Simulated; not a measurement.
**B2O3: one candidate structure**

Aim: relax B2O3 from this start, structure reported for this formula (Cmc2_1, No. 36), and see where it ends.

Computed with an electronic-structure code (DFT PBE, scalar-relativistic, plane waves, PAW, unless a step's input says otherwise).

### Step 1. The system as given

Symmetry: Cmc2_1, No. 36, orthorhombic system. The conventional cell has a = 7.803 Å, b = 4.613 Å, c = 4.129 Å, α = 90.00°, β = 90.00°, γ = 90.00°. B (site symmetry 1) is surrounded by 4 O at 1.37 to 1.51 Å. O (site symmetry m) is surrounded by 2 B at 1.37 Å. O (site symmetry 1) is surrounded by 3 B at 1.51 Å.

Coordinates:

```xyz
10
Lattice="3.9015 -2.3065 0.0000 3.9015 2.3065 0.0000 0.0000 0.0000 4.1290" Properties=species:S:1:pos:R:3 pbc="T T T"
B     1.2844    0.7408    2.3391
B     6.5186   -0.7408    0.2746
B     1.2844   -0.7408    0.2746
B     6.5186    0.7408    2.3391
O     3.9015   -1.1648    2.0645
O     3.9015    1.1648    0.0000
O     6.1730   -0.6006    1.7334
O     1.6300    0.6006    3.7979
O     6.1730    0.6006    3.7979
O     1.6300   -0.6006    1.7334
```

(A quick probe on a coarse mesh, which set the mesh and smearing, is not shown.)

### Step 3. A loose first relaxation

input.yaml

```yaml
crystal:
  lattice:
    - [3.9015, -2.3065, 0.0]
    - [3.9015, 2.3065, 0.0]
    - [0.0, 0.0, 4.129]
  atoms:
    - { symbol: B, position: [0.004, 0.3252, 0.5665] }
    - { symbol: B, position: [0.996, 0.6748, 0.0665] }
    - { symbol: B, position: [0.3252, 0.004, 0.0665] }
    - { symbol: B, position: [0.6748, 0.996, 0.5665] }
    - { symbol: O, position: [0.7525, 0.2475, 0.5] }
    - { symbol: O, position: [0.2475, 0.7525, 0.0] }
    - { symbol: O, position: [0.9213, 0.6609, 0.4198] }
    - { symbol: O, position: [0.0787, 0.3391, 0.9198] }
    - { symbol: O, position: [0.6609, 0.9213, 0.9198] }
    - { symbol: O, position: [0.3391, 0.0787, 0.4198] }
basis:
  ecutwfc: 420
kpoints:
  mp_grid: { grid: [4, 4, 4] }
hamiltonian:
  xc: pbe
scf:
  occupations: { method: gaussian, width: 0.1 }
  lower_state_search: "off"
output:
  forces: true
  stress: true
  eigenvalues: true
relax:
  adjacent_minimum: "off"
  f_tol: 0.04
  max_steps: 70
  cell: { stress_tol: 0.4 }
```

The run is started by

```console
dft run input.yaml --threads 1 --pin off --max-ram 2560MiB --backend cpu --events-out ev --progress --plain --runs-dir out
```

The session goes on with these runs: full relaxation.

Before running it: what results should come out?

The runs gave:

Formation energies count from the elements, computed with the same settings in runs not shown here.

```
                          quantity                                                                      value
               cell (conventional)  a = 7.871 Å, b = 4.669 Å, c = 4.169 Å, α = 90.00°, β = 90.00°, γ = 90.00°
                       space group                                                            Cmc2_1 (No. 36)
                            volume                                                               7.66 Å³/atom
                   gap on the mesh                                                                    8.38 eV
formation energy from the elements                                                             -2.336 eV/atom
```

The space group stayed Cmc2_1, and from the first guess the volume went from 7.43 to 7.66 Å³/atom. With -2.34 eV/atom it lies under the elements, which doesn't yet make it stable against other compounds of them.

These are semilocal Kohn-Sham gaps, which aren't the measured quantity. Such gaps usually fall short of the measured ones.

Wall times with 10 atoms in the input: PBE single point, 3.8 s; PBE cell relaxation (2 runs), 33 to 35 s each. They ran on one thread of Arm Neoverse V2. This isn't a like-for-like benchmark. The hosts were shared with other jobs. The program was a development build.
